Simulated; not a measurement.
# Rh: element swaps in one structure

Aim: put other elements on the sites of Rh (Rh → Ir; Rh → Ru), relax each crystal within the symmetry of the start, and see how size, gap and stability follow.

Computed with an electronic-structure code (DFT PBEsol, scalar-relativistic, plane waves, PAW, unless a step's input says otherwise).

## Step 1: The system as given

Symmetry: P6_3/mmc, No. 194, hexagonal system. Conventional cell: a = 2.675 Å, b = 2.675 Å, c = 8.727 Å, α = 90.00°, β = 90.00°, γ = 120.00°. Rh (site symmetry -3m) is surrounded by 12 Rh at 2.67 to 2.68 Å. Around Rh (site symmetry -6m2) lie 12 Rh at 2.67 to 2.68 Å.

Coordinates:

```cif
data_structure
_symmetry_space_group_name_H-M 'P 1'
_symmetry_Int_Tables_number 1
_cell_length_a 2.6754
_cell_length_b 2.6754
_cell_length_c 8.7271
_cell_angle_alpha 90.000
_cell_angle_beta 90.000
_cell_angle_gamma 120.000
_cell_volume 54.10
loop_
_atom_site_label
_atom_site_type_symbol
_atom_site_fract_x
_atom_site_fract_y
_atom_site_fract_z
_atom_site_occupancy
Rh1 Rh 0.00000 0.00000 0.00000 1
Rh2 Rh 0.33333 0.66667 0.25000 1
Rh3 Rh 0.00000 0.00000 0.50000 1
Rh4 Rh 0.66667 0.33333 0.75000 1
```

It goes back to an entry of the Materials Project, which need not be the stable form.

This cell was relaxed beforehand with the same method: volume 13.52 Å³/atom, gap on the mesh none (metal).

## Step 2: The substitution Rh → Ir

The start of Ir: fractional positions of relaxed Rh, cell scaled by 0.995, a guess from tabulated radii.

## Step 3: A first look at the start (Ir)

input.yaml

```yaml
crystal:
  lattice:
    - [2.6626071047, 0.0, 0.0]
    - [-1.3313035524, 2.305885393, 0.0]
    - [0.0, 0.0, 8.6853070256]
  atoms:
    - { symbol: Ir, position: [0.0, 0.0, 0.0] }
    - { symbol: Ir, position: [0.3333333333, 0.6666666667, 0.25] }
    - { symbol: Ir, position: [0.0, 0.0, 0.5] }
    - { symbol: Ir, position: [0.6666666667, 0.3333333333, 0.75] }
basis:
  ecutwfc: 420
kpoints:
  mp_grid: { grid: [6, 6, 2] }
hamiltonian:
  xc: pbesol
scf:
  occupations: { method: gaussian, width: 0.1 }
output:
  forces: true
  stress: true
  eigenvalues: true
```

Launch:

```console
> dft run input.yaml --threads 1 --pin off --max-ram 2560MiB --backend cpu --events-out ev --progress --plain --runs-dir out
```

The program printed, shortened:

```text
Warning: RAYON_NUM_THREADS=1 ignored (pool sized by the plan → 1); use --threads N
[...]
Pseudopotentials: kind: paw
Pseudopotential: Ir, paw, valence charge 17, recommended cutoff 420 eV (normal), Ir.paw
Functional definition: PBEsol
[...]
Crystal: 4 atoms, lattice volume = 53.325 Å³
Basis set: ecut = 420 eV, 1079 PW (Γ), exchange–correlation on 36×36×120 points (8 copies of the dense FFT grid, shifted against one another)
Bands: 41, of which v1, the nominal top of the filled ones, is band 34 counted from 1 (33 counted from 0)
Symmetry: 24 space group operations
Space group: P63/mmc (ITA 194), of the structure as read, at distance tolerance 3.8e-5 Å
k-points: 14 of 72
[...]
SCF converged after 6 iterations
Free energy (F): -47195.588756 eV
[...]
E sigma→0 (E₀):  -47195.567064 eV
Entropy (-TS):   -0.043384 eV (-10.846 meV/atom)
Fermi energy:    27.570389 eV
[...]
--- Forces (eV/Å), atoms counted from 1 ---
  atom   1  Ir     0.00000000     0.00000000     0.00000000
  atom   2  Ir     0.00000000     0.00000000     0.00000000
  atom   3  Ir    -0.00000000     0.00000000     0.00000000
  atom   4  Ir     0.00000000     0.00000000     0.00000000
[...]
--- Stress (GPa, compression-positive) ---
       28.353988       0.000000       0.000000
        0.000000      28.353988       0.000000
        0.000000       0.000000      18.335783
  P = ⅓ Tr σ = 25.0146 GPa (250.146 kbar)
--- Band table (eV; the first three rows and the last of 14) ---
[...]
```

Wall time 2.2 s (1 thread of Intel Xeon Platinum 8259CL at 2.50GHz (Skylake/Cascade Lake), shared host); peak memory 0.35 GiB.

From the probe: pressure 25.0 GPa, largest force 0.00 eV/Å, gap on this mesh none (metal). Stress or forces are large, so a loose relaxation on a coarse mesh comes first.

## Step 4: Rough relaxation on the coarse mesh (Ir)

Changes to input.yaml since step 3:

```diff
@@ -13,3 +13,3 @@
 kpoints:
-  mp_grid: { grid: [6, 6, 2] }
+  mp_grid: { grid: [12, 12, 4] }
 hamiltonian:
@@ -22 +22,6 @@
   eigenvalues: true
+relax:
+  adjacent_minimum: "off"
+  f_tol: 0.05
+  max_steps: 60
+  cell: { stress_tol: 0.5 }
```

Launch:

```console
> dft run input.yaml --threads 1 --pin off --max-ram 2560MiB --backend cpu --events-out ev --progress --plain --runs-dir out
```

The program printed:

```text
Warning: RAYON_NUM_THREADS=1 ignored (pool sized by the plan → 1); use --threads N
Engine: dft, x86_64-unknown-linux-gnu
Pseudopotentials: kind: paw
Pseudopotential: Ir, paw, valence charge 17, recommended cutoff 420 eV (normal), Ir.paw
Functional definition: PBEsol
  exchange = pbesol_x
  correlation = pbesol_c
Crystal: 4 atoms, lattice volume = 53.325 Å³
Basis set: ecut = 420 eV, 1079 PW (Γ), exchange–correlation on 36×36×120 points (8 copies of the dense FFT grid, shifted against one another)
Bands: 41, of which v1, the nominal top of the filled ones, is band 34 counted from 1 (33 counted from 0)
Symmetry: 24 space group operations
Space group: P63/mmc (ITA 194), of the structure as read, at distance tolerance 3.8e-5 Å
k-points: 57 of 576
Non-local potential: Ir, projectors of the file, l = 0: 3, l = 1: 2, l = 2: 2, l = 3: 1
PAW form: soft (Blöchl's): semilocal exchange-correlation on the pseudo side does not see the compensation charge
PAW frozen core: Ir, regenerated for the run's functional, and the local potential with it (the file was generated under x = pbe(κ = 0.804, μ = 0.2195149727645171), c = pbe(β = 0.06672455060314922))
PAW one-centre angular grid: Ir, 590 points (default); XC on 64 Gauss nodes
Initial density: superposition of atomic densities (neutral atoms: chi_scale 0, normalization atom), corrected by the library's trained network
Initial wavefunctions: pseudopotential atomic-orbital guess
Functional: x = pbesol(κ = 0.804, μ = 0.12345679012345678), c = pbesol(β = 0.046)
SCF iter   1: F=—  HF=-47195.822991 eV  |F-HF|=—  |Δ(HF+E_count)|=         —  Δρ=9.45e-3  dr2=2.13e-2  ethr=1.77e-3  ⟨swp⟩=5.9  Hψ=8174  notcnv=0  defer=7
preconditioner: auto → Kerker (q_TF=auto, 2.841 Å⁻¹)  [metal: Δε(μ)=0.042 eV  Ē_g=7.820 eV  σ=0.100 eV  W_gap=0.23  n_scr=24 (ndim 8)  ℏωp=30.5 eV  f_vac=0.000  D(μ)=3.71/eV (n_scr^D=50)]
SCF iter   2: F=—  HF=-47195.821102 eV  |F-HF|=—  |Δ(HF+E_count)|=   1.89e-3  Δρ=5.10e-3  dr2=6.13e-3  ethr=3.13e-5  ⟨swp⟩=2.1  Hψ=3400  notcnv=0  defer=8
SCF iter   3: F=—  HF=-47195.820222 eV  |F-HF|=—  |Δ(HF+E_count)|=   8.80e-4  Δρ=5.19e-4  dr2=1.05e-4  ethr=9.01e-6  ⟨swp⟩=2.0  Hψ=3266  notcnv=0  defer=8
SCF iter   4: F=—  HF=-47195.820223 eV  |F-HF|=—  |Δ(HF+E_count)|=   1.08e-6  Δρ=7.92e-5  dr2=6.67e-6  ethr=1.54e-7  ⟨swp⟩=1.5  Hψ=2638  notcnv=0  defer=8
SCF iter   5: F=—  HF=-47195.820181 eV  |F-HF|=—  |Δ(HF+E_count)|=   4.23e-5  Δρ=2.24e-5  dr2=4.88e-7  ethr=9.81e-9  ⟨swp⟩=2.3  Hψ=3291  notcnv=0  defer=8
SCF iter   6: F=-47195.820181 eV  HF=-47195.820181 eV  |F-HF|=7.25e-9  |Δ(HF+E_count)|=   8.24e-8  Δρ=4.06e-6  dr2=1.14e-8  ethr=1.47e-10  ⟨swp⟩=6.6  Hψ=8283  notcnv=0
SCF 1 converged in 6 iterations: F = -47195.820181 eV  dr2 = 1.14e-8
relax step   1: F+E_penalty+E_count = -47195.82018064 eV  Δ(F+E_penalty+E_count) = +0.000e0 eV  max|allowed force component| = 1.388e-17 eV/Å  Δτ_max = 0.0000 Å  P = +23.887 GPa  Ω = 53.325 Å³  (6 SCF iters, dr2 threshold 1.00e-7 eV, accepted)
Crystal: 4 atoms, lattice volume = 61.362 Å³
Basis set: ecut = 420 eV, 1207 PW (Γ), exchange–correlation on 36×36×120 points (8 copies of the dense FFT grid, shifted against one another)
Initial density: handed on by an earlier stage of this run
Initial wavefunctions: those handed on with the density
iter 1 solved again at ethr=2.46e-5 eV; its pass at ethr=3.10e-3 eV (dr2=1.67e-2 eV) is discarded
SCF iter   1: F=—  HF=-47195.564514 eV  |F-HF|=—  |Δ(HF+E_count)|=         —  Δρ=6.68e-3  dr2=1.75e-2  ethr=2.46e-5  ⟨swp⟩=2.1  Hψ=11420  notcnv=0
preconditioner: auto → Kerker (q_TF=auto, 2.775 Å⁻¹)  [metal: Δε(μ)=0.011 eV  Ē_g=6.485 eV  σ=0.100 eV  W_gap=0.06  n_scr=26 (ndim 8)  ℏωp=28.4 eV  f_vac=0.000  D(μ)=4.56/eV (n_scr^D=52)]
SCF iter   2: F=—  HF=-47195.563571 eV  |F-HF|=—  |Δ(HF+E_count)|=   9.42e-4  Δρ=3.80e-3  dr2=5.14e-3  ethr=2.46e-5  ⟨swp⟩=1.3  Hψ=2619  notcnv=0
SCF iter   3: F=—  HF=-47195.563333 eV  |F-HF|=—  |Δ(HF+E_count)|=   2.38e-4  Δρ=3.80e-4  dr2=5.91e-5  ethr=7.56e-6  ⟨swp⟩=2.0  Hψ=3245  notcnv=0
SCF iter   4: F=—  HF=-47195.563292 eV  |F-HF|=—  |Δ(HF+E_count)|=   4.11e-5  Δρ=7.17e-5  dr2=4.42e-6  ethr=8.69e-8  ⟨swp⟩=2.1  Hψ=3588  notcnv=0
iter 5 did not close the SCF: its close was put off for the readings that it lacked (scf_convergence_deferred on its scf_iter line)
SCF iter   5: F=-47195.563291 eV  HF=-47195.563292 eV  |F-HF|=1.56e-7  |Δ(HF+E_count)|=   4.90e-7  Δρ=1.24e-5  dr2=2.07e-7  ethr=6.51e-9  ⟨swp⟩=2.1  Hψ=2921  notcnv=0
SCF iter   6: F=-47195.563292 eV  HF=-47195.563292 eV  |F-HF|=4.78e-9  |Δ(HF+E_count)|=   3.40e-8  Δρ=3.01e-6  dr2=7.26e-9  ethr=3.05e-10  ⟨swp⟩=2.1  Hψ=7371  notcnv=0
SCF 2 converged in 6 iterations: F = -47195.563292 eV  dr2 = 7.26e-9
relax step   2: F+E_penalty+E_count = -47195.56329155 eV  Δ(F+E_penalty+E_count) = +2.569e-1 eV  max|allowed force component| = 9.252e-18 eV/Å  Δτ_max = 0.0000 Å  P = -26.818 GPa  Ω = 61.362 Å³  energy of the carried Pulay correction = -3.831e-3 eV  (6 SCF iters, dr2 threshold 4.00e-7 eV, rejected (line search))
Crystal: 4 atoms, lattice volume = 56.831 Å³
Basis set: ecut = 420 eV, 1103 PW (Γ), exchange–correlation on 36×36×120 points (8 copies of the dense FFT grid, shifted against one another)
iter 1 solved again at ethr=7.68e-6 eV; its pass at ethr=3.10e-3 eV (dr2=5.22e-3 eV) is discarded
SCF iter   1: F=—  HF=-47196.022962 eV  |F-HF|=—  |Δ(HF+E_count)|=         —  Δρ=3.92e-3  dr2=5.69e-3  ethr=7.68e-6  ⟨swp⟩=2.6  Hψ=11760  notcnv=0
preconditioner: auto → Kerker (q_TF=auto, 2.811 Å⁻¹)  [metal: Δε(μ)=0.031 eV  Ē_g=7.192 eV  σ=0.100 eV  W_gap=0.17  n_scr=24 (ndim 8)  ℏωp=29.6 eV  f_vac=0.000  D(μ)=4.09/eV (n_scr^D=52)]
SCF iter   2: F=—  HF=-47196.022167 eV  |F-HF|=—  |Δ(HF+E_count)|=   7.94e-4  Δρ=2.19e-3  dr2=1.63e-3  ethr=7.68e-6  ⟨swp⟩=1.9  Hψ=3280  notcnv=0
SCF iter   3: F=—  HF=-47196.021955 eV  |F-HF|=—  |Δ(HF+E_count)|=   2.13e-4  Δρ=2.13e-4  dr2=1.24e-5  ethr=2.40e-6  ⟨swp⟩=2.0  Hψ=3349  notcnv=0
SCF iter   4: F=—  HF=-47196.021909 eV  |F-HF|=—  |Δ(HF+E_count)|=   4.55e-5  Δρ=3.05e-5  dr2=6.34e-7  ethr=1.83e-8  ⟨swp⟩=2.3  Hψ=4042  notcnv=0
SCF iter   5: F=—  HF=-47196.021910 eV  |F-HF|=—  |Δ(HF+E_count)|=   8.58e-7  Δρ=6.05e-6  dr2=4.15e-8  ethr=9.33e-10  ⟨swp⟩=2.3  Hψ=3409  notcnv=0
SCF iter   6: F=-47196.021910 eV  HF=-47196.021910 eV  |F-HF|=1.35e-9  |Δ(HF+E_count)|=   9.61e-9  Δρ=1.60e-6  dr2=2.03e-9  ethr=5.88e-12  ⟨swp⟩=4.1  Hψ=7536  notcnv=0
SCF 3 converged in 6 iterations: F = -47196.021910 eV  dr2 = 2.03e-9
relax step   3: F+E_penalty+E_count = -47196.02190998 eV  Δ(F+E_penalty+E_count) = -2.017e-1 eV  max|allowed force component| = 6.245e-17 eV/Å  Δτ_max = 0.0000 Å  P = -3.597 GPa  Ω = 56.831 Å³  energy of the carried Pulay correction = -1.740e-3 eV  (6 SCF iters, accepted)
Crystal: 4 atoms, lattice volume = 56.347 Å³
Basis set: ecut = 420 eV, 1091 PW (Γ), exchange–correlation on 36×36×120 points (8 copies of the dense FFT grid, shifted against one another)
iter 1 solved again at ethr=6.40e-8 eV; its pass at ethr=3.10e-3 eV (dr2=4.35e-5 eV) is discarded
SCF iter   1: F=—  HF=-47196.028255 eV  |F-HF|=—  |Δ(HF+E_count)|=         —  Δρ=3.95e-4  dr2=5.02e-5  ethr=6.40e-8  ⟨swp⟩=3.9  Hψ=11965  notcnv=0
preconditioner: auto → Kerker (q_TF=auto, 2.815 Å⁻¹)  [metal: Δε(μ)=0.030 eV  Ē_g=7.267 eV  σ=0.100 eV  W_gap=0.17  n_scr=24 (ndim 8)  ℏωp=29.7 eV  f_vac=0.000  D(μ)=4.06/eV (n_scr^D=52)]
SCF iter   2: F=—  HF=-47196.028206 eV  |F-HF|=—  |Δ(HF+E_count)|=   4.87e-5  Δρ=2.26e-4  dr2=1.54e-5  ethr=6.40e-8  ⟨swp⟩=1.5  Hψ=2901  notcnv=0
iter 3 did not close the SCF: its close was put off for the readings that it lacked (scf_convergence_deferred on its scf_iter line)
SCF iter   3: F=-47196.028206 eV  HF=-47196.028206 eV  |F-HF|=7.71e-8  |Δ(HF+E_count)|=   1.98e-7  Δρ=2.02e-5  dr2=1.75e-7  ethr=2.26e-8  ⟨swp⟩=2.0  Hψ=3283  notcnv=0
iter 4 did not close the SCF: its close was put off for the readings that it lacked (scf_convergence_deferred on its scf_iter line)
SCF iter   4: F=-47196.028206 eV  HF=-47196.028206 eV  |F-HF|=1.03e-8  |Δ(HF+E_count)|=   1.94e-8  Δρ=3.83e-6  dr2=1.46e-8  ethr=2.57e-10  ⟨swp⟩=2.1  Hψ=3995  notcnv=0
iter 5 did not close the SCF: its close was put off for the readings that it lacked (scf_convergence_deferred on its scf_iter line)
SCF iter   5: F=-47196.028206 eV  HF=-47196.028206 eV  |F-HF|=4.29e-10  |Δ(HF+E_count)|=   2.81e-9  Δρ=7.10e-7  dr2=5.71e-10  ethr=2.14e-11  ⟨swp⟩=2.2  Hψ=3119  notcnv=0
SCF iter   6: F=-47196.028206 eV  HF=-47196.028206 eV  |F-HF|=1.46e-11  |Δ(HF+E_count)|=  1.09e-10  Δρ=1.64e-7  dr2=2.04e-11  ethr=1.00e-12  ⟨swp⟩=1.0  Hψ=5015  notcnv=0
SCF 4 converged in 6 iterations: F = -47196.028206 eV  dr2 = 2.04e-11
relax step   4: F+E_penalty+E_count = -47196.02820636 eV  Δ(F+E_penalty+E_count) = -6.296e-3 eV  max|allowed force component| = 2.035e-16 eV/Å  Δτ_max = 0.0000 Å  P = -0.379 GPa  Ω = 56.347 Å³  energy of the carried Pulay correction = -1.506e-3 eV  (6 SCF iters, dr2 threshold 4.00e-7 eV, accepted)
Basis set: ecut = 420 eV, 1091 PW (Γ), exchange–correlation on 40×40×120 points (8 copies of the dense FFT grid, shifted against one another)
Initial wavefunctions: pseudopotential atomic-orbital guess (no wavefunctions were taken with the density)
iter 1 solved again at ethr=3.97e-8 eV; its pass at ethr=3.10e-3 eV (dr2=2.70e-5 eV) is discarded
SCF iter   1: F=—  HF=-47196.029287 eV  |F-HF|=—  |Δ(HF+E_count)|=         —  Δρ=3.62e-4  dr2=3.08e-6  ethr=3.97e-8  ⟨swp⟩=3.5  Hψ=13533  notcnv=0
preconditioner: auto → Kerker (q_TF=auto, 2.815 Å⁻¹)  [metal: Δε(μ)=0.030 eV  Ē_g=7.267 eV  σ=0.100 eV  W_gap=0.16  n_scr=24 (ndim 8)  ℏωp=29.7 eV  f_vac=0.000  D(μ)=4.06/eV (n_scr^D=52)]
SCF iter   2: F=—  HF=-47196.029265 eV  |F-HF|=—  |Δ(HF+E_count)|=   2.14e-5  Δρ=1.85e-4  dr2=8.02e-7  ethr=4.53e-9  ⟨swp⟩=1.0  Hψ=2341  notcnv=0
iter 3 did not close the SCF: its close was put off for the readings that it lacked (scf_convergence_deferred on its scf_iter line)
SCF iter   3: F=-47196.029271 eV  HF=-47196.029271 eV  |F-HF|=1.38e-10  |Δ(HF+E_count)|=   6.07e-6  Δρ=2.74e-6  dr2=1.10e-9  ethr=1.18e-9  ⟨swp⟩=2.0  Hψ=2565  notcnv=0
iter 4 did not close the SCF: its close was put off for the readings that it lacked (scf_convergence_deferred on its scf_iter line)
SCF iter   4: F=-47196.029271 eV  HF=-47196.029271 eV  |F-HF|=0.00e0  |Δ(HF+E_count)|=  7.28e-12  Δρ=2.31e-7  dr2=1.25e-11  ethr=1.62e-12  ⟨swp⟩=2.0  Hψ=4065  notcnv=0
iter 5 did not close the SCF: its close was put off for the readings that it lacked (scf_convergence_deferred on its scf_iter line)
SCF iter   5: F=-47196.029271 eV  HF=-47196.029271 eV  |F-HF|=1.46e-11  |Δ(HF+E_count)|=  7.28e-12  Δρ=6.22e-8  dr2=1.16e-12  ethr=1.00e-12  ⟨swp⟩=1.0  Hψ=2337  notcnv=0
iter 6 did not close the SCF: its close was put off for the readings that it lacked (scf_convergence_deferred on its scf_iter line)
SCF iter   6: F=-47196.029271 eV  HF=-47196.029271 eV  |F-HF|=7.28e-12  |Δ(HF+E_count)|=  1.46e-11  Δρ=8.67e-9  dr2=4.46e-14  ethr=1.00e-12  ⟨swp⟩=1.0  Hψ=2337  notcnv=0
SCF iter   7: F=-47196.029271 eV  HF=-47196.029271 eV  |F-HF|=7.28e-12  |Δ(HF+E_count)|=    0.00e0  Δρ=2.01e-9  dr2=2.31e-15  ethr=1.00e-12  ⟨swp⟩=1.0  Hψ=4902  notcnv=0
SCF 5 converged in 7 iterations: F = -47196.029271 eV  dr2 = 2.31e-15
relax step   5: F+E_penalty+E_count = -47196.02927144 eV  Δ(F+E_penalty+E_count) = -1.065e-3 eV  max|allowed force component| = 1.850e-16 eV/Å  Δτ_max = 0.0000 Å  P = -0.420 GPa  Ω = 56.347 Å³  stress off target by 4.45e-1 GPa  SCF on the basis re-selected at this cell (its energy is not comparable with the rows above)  (7 SCF iters)
basis re-selected at this cell: Δ(F+E_penalty+E_count) = -1.065e-3 eV, ΔP = -0.041 GPa vs the last step (what re-selecting the basis moved, of the pressure what is left beyond the Pulay correction that the steps carried, after the strain that the cell walked since its last selection, with what the two solves' SCF thresholds leave and, on support functions, any second-order correction that the steps lacked; it is no measure of the basis error at this ecutwfc). The dense FFT grid was sized anew with the basis: this SCF ran on 20×20×60 points, the steps before it on 18×18×60, so part of this shift can come from that change (see relax.cell in the input reference). This SCF's stress stands 4.45e-1 GPa from its target on what of the cell is left free (relax.cell.stress_tol is 5.00e-1 GPa) and its largest allowed force component is 1.85e-16 eV/Å (relax.f_tol is 5.00e-2 eV/Å): within both
SCF converged after 7 iterations
Free energy (F): -47196.029271 eV
Harris-Foulkes:  -47196.029271 eV  (|F-HF|=7.28e-12)
Internal energy: -47196.008982 eV  (E = F + TS)
E sigma→0 (E₀):  -47196.019127 eV
Entropy (-TS):   -0.020289 eV (-5.072 meV/atom)
Fermi energy:    25.761878 eV
--- Per-component energies (eV) ---
  E_band       = -333.576807
  E_kinetic    = 2493.622220
  E_local      = -4245.035488  (includes V_loc(G=0)·N_el)
  E_nonlocal   = 303.119126
  E_hartree    = 1626.062113
  E_xc         = -1066.524593
  E_vxc        = -1199.480479  (∫ρ·V_xc dr)
  E_paw        = -36354.842901  (= ΣΔE_a)
  E_vpaw       = -937.926621  (= ΣTr[D̂ρ^β])
  E_aug_tail   = 0.000208  (compensation charges beyond the density's cutoff)
  E_ewald      = -9953.470807
  E_core_change = 1.061139  (= ΣΔE_core)
  E_smearing   = -0.020289  (= −TS)
  E_closure    = 0.000000  (closes the sum)
  Σ components = -47196.029271   (vs F -47196.029271, Δ=0.00e0)
--- Forces (eV/Å), atoms counted from 1 ---
  atom   1  Ir     0.00000000    -0.00000000    -0.00000000
  atom   2  Ir    -0.00000000     0.00000000    -0.00000000
  atom   3  Ir     0.00000000    -0.00000000     0.00000000
  atom   4  Ir     0.00000000    -0.00000000     0.00000000
  max |Σ_I F_I| component: 9.25e-18 eV/Å
--- Stress (GPa, compression-positive) ---
       -0.407676       0.000000      -0.000000
        0.000000      -0.407676       0.000000
       -0.000000       0.000000      -0.444937
  P = ⅓ Tr σ = -0.4201 GPa (-4.201 kbar)
--- Band table (eV; the first three rows and the last of 57) ---
  k-point 0: bands = ["-67.1182", "-67.0958", "-67.0673", "-67.0448", "-24.3686", "-23.9768", "-23.9726", "-23.6761", "-23.6761", "-23.6385", "-23.6385", "-23.5910", "-23.5910", "-23.5637", "-23.5530", "-23.5530", "14.5649", "16.7709", "16.8202", "17.6067", "21.3371", "21.3816", "21.7637", "21.7637", "21.8440", "21.8440", "21.8503", "22.2887", "22.2887", "22.4575", "22.4575", "24.0015", "24.0015", "24.7553", "24.7553", "24.9597", "25.4684", "25.4684", "26.5243", "26.5243", "32.9968"]
  k-point 1: bands = ["-67.1158", "-67.1008", "-67.0623", "-67.0472", "-24.3392", "-24.1274", "-23.8195", "-23.6721", "-23.6721", "-23.6469", "-23.6469", "-23.5956", "-23.5825", "-23.5825", "-23.5570", "-23.5570", "14.7409", "15.9921", "17.3682", "17.6142", "21.3332", "21.7623", "21.8176", "21.8176", "21.9045", "21.9045", "21.9139", "22.2042", "22.2042", "22.3555", "22.3555", "24.1314", "24.1314", "24.3280", "24.6556", "24.6556", "25.6429", "25.6429", "26.3824", "26.3824", "33.8470"]
  k-point 2: bands = ["-67.1094", "-67.1094", "-67.0537", "-67.0537", "-24.2549", "-24.2549", "-23.6859", "-23.6859", "-23.6613", "-23.6613", "-23.6613", "-23.6613", "-23.5680", "-23.5680", "-23.5680", "-23.5680", "15.2450", "15.2450", "17.5872", "17.5872", "21.5450", "21.5450", "21.9438", "21.9438", "21.9438", "21.9438", "22.1634", "22.1634", "22.1634", "22.1634", "23.0431", "23.0431", "24.4080", "24.4080", "24.4080", "24.4080", "26.0273", "26.0273", "26.0273", "26.0273", "35.7811"]
  k-point 56: bands = ["-67.0454", "-67.0454", "-67.0169", "-67.0169", "-24.1729", "-24.1729", "-24.1628", "-24.1628", "-24.0263", "-24.0263", "-24.0215", "-24.0215", "-23.7864", "-23.7864", "-23.7620", "-23.7620", "19.1928", "19.1928", "19.7293", "19.7293", "20.2237", "20.2237", "20.5429", "20.5429", "21.6094", "21.6094", "21.6203", "21.6203", "23.4468", "23.4468", "24.3881", "24.3881", "26.0695", "26.0695", "26.3826", "26.3826", "31.1554", "31.1554", "31.8490", "31.8490", "32.4594"]
--- Relaxed structure (4 steps of the walk, 3 accepted, 1 SCFs on fresh bases) ---
  F+E_penalty+E_count = -47196.02927144 eV   max|allowed force component| = 1.850e-16 eV/Å   (the final SCF, on the basis selected at the relaxed cell)
  cell:  # Å, volume = 56.3467 Å³
    - [2.7111667698687847, 2.939399477495659e-11, 0.0]
    - [-1.3555833849598482, 2.3479392965878696, 0.0]
    - [0.0, 0.0, 8.85166851351186]
  atoms:
    - { symbol: Ir, position: [-7.675522262061446e-35, 1.2887239444601933e-35, -3.7535088358667055e-37] }
    - { symbol: Ir, position: [0.33333333333333337, 0.6666666666666667, 0.25000000000000006] }
    - { symbol: Ir, position: [-7.641334715511792e-35, 1.6584844010705615e-35, 0.5000000000000001] }
    - { symbol: Ir, position: [0.6666666666666667, 0.3333333333333333, 0.7500000000000001] }
```

Run time: 29 s. Hardware: 1 thread of Intel Xeon Platinum 8259CL at 2.50GHz (Skylake/Cascade Lake), shared host; peak memory 0.42 GiB.

Step by step:

```csv
step,E - E(step 1) (eV/cell),largest force component (eV/Å),pressure (GPa),volume (Å³)
1,0.0000,0.0000,23.89,53.32
2,0.2569,0.0000,-26.82,61.36
3,-0.2017,0.0000,-3.60,56.83
4,-0.2080,0.0000,-0.38,56.35
5,-0.2091,0.0000,-0.42,56.35
```

Step 1 is the start. Step 5 repeats the geometry before it on a plane-wave basis chosen anew for that cell, so its energy need not be comparable with the rows above. Step 2 was tried and not accepted.

|  | before | after | change |
| --- | --- | --- | --- |
| a (Å) | 2.663 | 2.711 | +1.8 % |
| b (Å) | 2.663 | 2.711 | +1.8 % |
| c (Å) | 8.685 | 8.852 | +1.9 % |
| volume (Å³/atom) | 13.33 | 14.09 | +5.7 % |
| shortest distance (Å) | 2.660 | 2.711 | +1.9 % |
| space group (0.01 Å) | P6_3/mmc | P6_3/mmc | same |

The run keeps the 24 symmetry operations of the start, so it could not have lowered the symmetry.

(Part 1 of 4 ends here.)
